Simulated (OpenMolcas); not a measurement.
# Rh⁴⁺ among point charges: CASSCF and CASPT2 levels and susceptibility, part 2 of 2

How does a field of 6 point charges split the states of Rh⁴⁺, and what χT follows?

OpenMolcas 26.06; ANO-RCC-VDZP, DKH2, active space 5 electrons in 5 orbitals (4d), orbitals: per spin and parity. Surroundings: 6 point charges of -0.85 e arranged as a trigonal antiprism (D3d), 1.94 Å from the ion, with a polar angle of 58.0° against the regular 54.74°. Earlier steps stand in the parts before.

### Step 7. CASPT2: IPEA 0.25, imaginary shift 0.1 (closed shells correlated: 4s 4p)

Contents of a.inp:

```
>>> COPY JOB001 $Project.JobIph
&CASPT2
Multistate=1 1
Frozen=8 6
IPEA=0.25
Imaginary=0.1
MaxIter=60
WThr=0.0 0.3 0.05
PrWF=0.5
NoMix
>>> COPY JOB002 $Project.JobIph
&CASPT2
Multistate=24 1 2 3 4 5 6 7 8 9 10 11 12 13 14 15 16 17 18 19 20 21 22
23 24
NoMult
Frozen=8 6
IPEA=0.25
Imaginary=0.1
MaxIter=60
WThr=0.0 0.3 0.05
PrWF=0.5
NoMix
>>> COPY JOB003 $Project.JobIph
&CASPT2
Multistate=75 1 2 3 4 5 6 7 8 9 10 11 12 13 14 15 16 17 18 19 20 21 22
23 24 25 26 27 28 29 30 31 32 33 34 35 36 37 38 39 40 41 42 43 44 45 46
47 48 49 50 51 52 53 54 55 56 57 58 59 60 61 62 63 64 65 66 67 68 69 70
71 72 73 74 75
NoMult
Frozen=8 6
IPEA=0.25
Imaginary=0.1
MaxIter=60
WThr=0.0 0.3 0.05
PrWF=0.5
NoMix
```

Standard output:

```text
Orbital specifications:
      -----------------------

      Symmetry species                           1   2
                                                ag  au
      Frozen orbitals                            8   6
      Inactive orbitals                          1   3
      Active orbitals                            5   0
      Secondary orbitals                         7  13
      Deleted orbitals                           0   0
      Number of basis functions                 21  22
Type of calculation                        SS-CASPT2
      Fock operator                              state-specific
      IPEA shift                                 0.25
      Real shift                                 0.00
      Imaginary shift                            0.10
      The input orbitals will be transformed to quasi-canonical
Reference energy:       -4782.5283800032
      E2 (Non-variational):      -0.2343515270
      Shift correction:          -0.0000967592
      E2 (Variational):          -0.2344482862
      Total energy:           -4782.7628282894
      Residual norm:              0.0000001015
      Reference weight:           0.95580
      Contributions to the CASPT2 correlation energy
      Active & Virtual Only:         -0.0508077787
      One Inactive Excited:          -0.1195388531
      Two Inactive Excited:          -0.0640048952
::    CASPT2 Root  1     Total energy:  -4782.76282829
Orbital specifications:
      -----------------------

      Symmetry species                           1   2
                                                ag  au
      Frozen orbitals                            8   6
      Inactive orbitals                          1   3
      Active orbitals                            5   0
      Secondary orbitals                         7  13
      Deleted orbitals                           0   0
      Number of basis functions                 21  22
Type of calculation                        SS-CASPT2
      Fock operator                              state-specific
      IPEA shift                                 0.25
      Real shift                                 0.00
      Imaginary shift                            0.10
      The input orbitals will be transformed to quasi-canonical
Reference energy:       -4782.3973925368
      E2 (Non-variational):      -0.2434359356
      Shift correction:          -0.0001046342
      E2 (Variational):          -0.2435405698
      Total energy:           -4782.6409331066
      Residual norm:              0.0000000401
      Reference weight:           0.95385
      Contributions to the CASPT2 correlation energy
      Active & Virtual Only:         -0.0533479031
      One Inactive Excited:          -0.1243189756
      Two Inactive Excited:          -0.0657690569
Reference energy:       -4782.3973925292
      E2 (Non-variational):      -0.2433765401
      Shift correction:          -0.0001047894
      E2 (Variational):          -0.2434813295
      Total energy:           -4782.6408738586
      Residual norm:              0.0000000386
      Reference weight:           0.95386
      Contributions to the CASPT2 correlation energy
      Active & Virtual Only:         -0.0533807343
      One Inactive Excited:          -0.1242261104
      Two Inactive Excited:          -0.0657696954
::    CASPT2 Root  1     Total energy:  -4782.64093311
::    CASPT2 Root  2     Total energy:  -4782.64087386
::    CASPT2 Root  3     Total energy:  -4782.64118909
::    CASPT2 Root  4     Total energy:  -4782.63613285
::    CASPT2 Root  5     Total energy:  -4782.63595843
::    CASPT2 Root  6     Total energy:  -4782.63495071
::    CASPT2 Root  7     Total energy:  -4782.63412132
::    CASPT2 Root  8     Total energy:  -4782.63427203
::    CASPT2 Root  9     Total energy:  -4782.63428069
::    CASPT2 Root 10     Total energy:  -4782.61246056
::    CASPT2 Root 11     Total energy:  -4782.61241324
::    CASPT2 Root 12     Total energy:  -4782.61254546
::    CASPT2 Root 13     Total energy:  -4782.61250726
::    CASPT2 Root 14     Total energy:  -4782.61241218
::    CASPT2 Root 15     Total energy:  -4782.60788063
::    CASPT2 Root 16     Total energy:  -4782.60532381
::    CASPT2 Root 17     Total energy:  -4782.60529058
::    CASPT2 Root 18     Total energy:  -4782.55565239
::    CASPT2 Root 19     Total energy:  -4782.55297092
::    CASPT2 Root 20     Total energy:  -4782.55292962
::    CASPT2 Root 21     Total energy:  -4782.55289360
::    CASPT2 Root 22     Total energy:  -4782.54893018
::    CASPT2 Root 23     Total energy:  -4782.54690209
::    CASPT2 Root 24     Total energy:  -4782.54692767
Orbital specifications:
      -----------------------

      Symmetry species                           1   2
                                                ag  au
      Frozen orbitals                            8   6
      Inactive orbitals                          1   3
      Active orbitals                            5   0
      Secondary orbitals                         7  13
      Deleted orbitals                           0   0
      Number of basis functions                 21  22
Type of calculation                        SS-CASPT2
      Fock operator                              state-specific
      IPEA shift                                 0.25
      Real shift                                 0.00
      Imaginary shift                            0.10
      The input orbitals will be transformed to quasi-canonical
Reference energy:       -4782.3404980843
      E2 (Non-variational):      -0.2424652464
      Shift correction:          -0.0001014778
      E2 (Variational):          -0.2425667242
      Total energy:           -4782.5830648085
      Residual norm:              0.0000007932
      Reference weight:           0.95443
      Contributions to the CASPT2 correlation energy
      Active & Virtual Only:         -0.0494720163
      One Inactive Excited:          -0.1313719790
      Two Inactive Excited:          -0.0616212511
Reference energy:       -4782.3400259961
      E2 (Non-variational):      -0.2425037135
      Shift correction:          -0.0001019557
      E2 (Variational):          -0.2426056691
      Total energy:           -4782.5826316653
      Residual norm:              0.0000008101
      Reference weight:           0.95436
      Contributions to the CASPT2 correlation energy
      Active & Virtual Only:         -0.0494332272
      One Inactive Excited:          -0.1316237473
      Two Inactive Excited:          -0.0614467390
::    CASPT2 Root  1     Total energy:  -4782.58306481
::    CASPT2 Root  2     Total energy:  -4782.58263167
::    CASPT2 Root  3     Total energy:  -4782.58280826
::    CASPT2 Root  4     Total energy:  -4782.58017405
::    CASPT2 Root  5     Total energy:  -4782.57871804
::    CASPT2 Root  6     Total energy:  -4782.57885449
::    CASPT2 Root  7     Total energy:  -4782.57827113
::    CASPT2 Root  8     Total energy:  -4782.57756393
::    CASPT2 Root  9     Total energy:  -4782.57761550
::    CASPT2 Root 10     Total energy:  -4782.57656453
::    CASPT2 Root 11     Total energy:  -4782.57540006
::    CASPT2 Root 12     Total energy:  -4782.57555434
::    CASPT2 Root 13     Total energy:  -4782.57338892
::    CASPT2 Root 14     Total energy:  -4782.56756694
::    CASPT2 Root 15     Total energy:  -4782.56672370
::    CASPT2 Root 16     Total energy:  -4782.56672411
::    CASPT2 Root 17     Total energy:  -4782.56266084
::    CASPT2 Root 18     Total energy:  -4782.56261863
::    CASPT2 Root 19     Total energy:  -4782.55640737
::    CASPT2 Root 20     Total energy:  -4782.55485434
::    CASPT2 Root 21     Total energy:  -4782.55493835
::    CASPT2 Root 22     Total energy:  -4782.55017416
::    CASPT2 Root 23     Total energy:  -4782.54728540
::    CASPT2 Root 24     Total energy:  -4782.54843824
::    CASPT2 Root 25     Total energy:  -4782.54829255
::    CASPT2 Root 26     Total energy:  -4782.54011105
::    CASPT2 Root 27     Total energy:  -4782.54024748
::    CASPT2 Root 28     Total energy:  -4782.53976118
::    CASPT2 Root 29     Total energy:  -4782.53665818
::    CASPT2 Root 30     Total energy:  -4782.53656988
```

Time for this run: 5.6 s (1 thread, shared host).

SS-CASPT2: lowest energy less the reference's lowest, -0.2344 hartree; reference weights 0.946 to 0.956.

States without spin-orbit coupling:

```csv
state,degeneracy,E (cm-1),free-ion L (%)
6A1,1,0,S (100)
4A2,1,26697,G (81)
4E,2,26759,G (82)
4E,2,27826,G (98)
4A1,1,28066,G (99)
4A1,1,28213,G (100)
4E,2,28231,G (100)
4E,2,32987,D (94)
4E,2,33007,P (52)
4A1,1,33013,D (96)
4A2,1,34007,P (81)
4E,2,34572,D (67)
2A1,1,39454,I (76)
2E,2,39529,I (77)
2A2,1,40088,I (87)
2E,2,40393,I (90)
2A2,1,40506,I (90)
2E,2,40655,I (91)
2A1,1,40880,I (93)
2E,2,41119,I (97)
2A1,1,41577,I (100)
2A1,1,42855,D (55)
2E,2,43040,D (54)
2E,2,43936,D (80)
```

With spin-orbit coupling:

```
E (cm-1)  Degeneracy  Label  2S+1               g
       0           2   E1/2     6  1.98 5.98 5.98
       1           2   E3/2     6  0.00 0.00 5.99
       2           2   E1/2     6  0.01 0.01 9.96
   26030           2   E1/2     4  1.12 2.84 2.84
   26400           2   E3/2     4  0.00 0.00 3.37
   26540           2   E1/2     4  0.13 0.75 0.75
   26580           2   E1/2     4  2.14 2.14 2.25
   26600           2   E3/2     4  0.00 0.00 1.71
   26960           2   E1/2     4  1.84 2.63 2.63
   27320           2   E1/2     4  1.64 2.04 2.04
   27650           2   E1/2     4  2.32 3.31 3.31
   27780           2   E3/2     4  0.00 0.00 5.65
   28020           2   E1/2     4  0.85 0.85 9.43
   28050           2   E3/2     4  0.00 0.00 4.20
   28080           2   E1/2     4  0.58 3.09 3.09
   28150           2   E1/2     4  1.06 4.62 4.62
   28180           2   E1/2     4  1.76 2.62 2.62
   28190           2   E3/2     4  0.00 0.00 3.35
   28340           2   E1/2     4  0.20 0.20 2.99
   28350           2   E3/2     4  0.00 0.00 3.83
   28370           2   E1/2     4  3.42 3.42 3.85
   30870           2   E3/2     4  0.00 0.00 3.86
   30890           2   E1/2     4  1.28 2.00 2.00
   31370           2   E1/2     4  1.15 1.15 3.26
```

Powder χT (cm³ K/mol): 4.26 at 2 K, 4.34 at 5 K, 4.36 at 10 K, 4.36 at 20 K, 4.36 at 50 K, 4.36 at 100 K, 4.36 at 150 K, 4.36 at 200 K, 4.36 at 250 K, 4.36 at 300 K.

### Step 8. The methods side by side

A. CASSCF
B. SS-CASPT2, IPEA 0.25, imaginary shift 0.1 (closed shells correlated: 4s 4p)

```csv
method,ground state,first gap with spin-orbit (cm-1),χT at 300 K
A,6A1,1.3,4.37
B,6A1,0.9,4.36
```

### Step 9. Results

What follows sums up all 2 parts.

| quantity | value |
| --- | --- |
| method | SS-CASPT2, IPEA 0.25, imaginary shift 0.1 (closed shells correlated: 4s 4p) |
| spin-free ground state | 6A1, 1-fold in its orbital part |
| lowest level | 2-fold E1/2, g = 1.98, 5.98, 5.98 |
| next level | 0.9 cm⁻¹ |
| χT at 300 K | 4.36 cm³ K/mol |
| effective moment at 300 K | 5.91 μB |

Cost by method:

```csv
method,time of its own steps,time with the reference
A. CASSCF,22 s,22 s
"B. SS-CASPT2, IPEA 0.25, imaginary shift 0.1, +4s 4p",5.6 s,27 s
```

Times are of one thread on a shared host.

What this shows: The spin-free ground state (6A1) comes to 100 % from free-ion S terms and keeps the highest spin of the shell. χT at 300 K is 4.36, against 4.39 cm³ K/mol for the spin alone, as a half-filled shell (L = 0) has no orbital moment. An active space of the d shell alone favours high spin; real ions in strong fields can be low spin. CASPT2 does not keep the components of a term degenerate, and the means are used. The field of point charges can differ much from that of real complexes. With metal d orbitals alone active, the gaps between spin states are rough; where two lie within a few thousand cm-1, their order is open. This is an electrostatic model: the charges have no orbitals.

Cost: of two timed runs behind this, the shorter took 5.6 s of wall time and the longer 22 s, on one thread (processor not recorded). Launch command: `OMP_NUM_THREADS=1 MOLCAS_MEM=1689 MOLCAS_PROJECT=a pymolcas a.inp > a.log`.
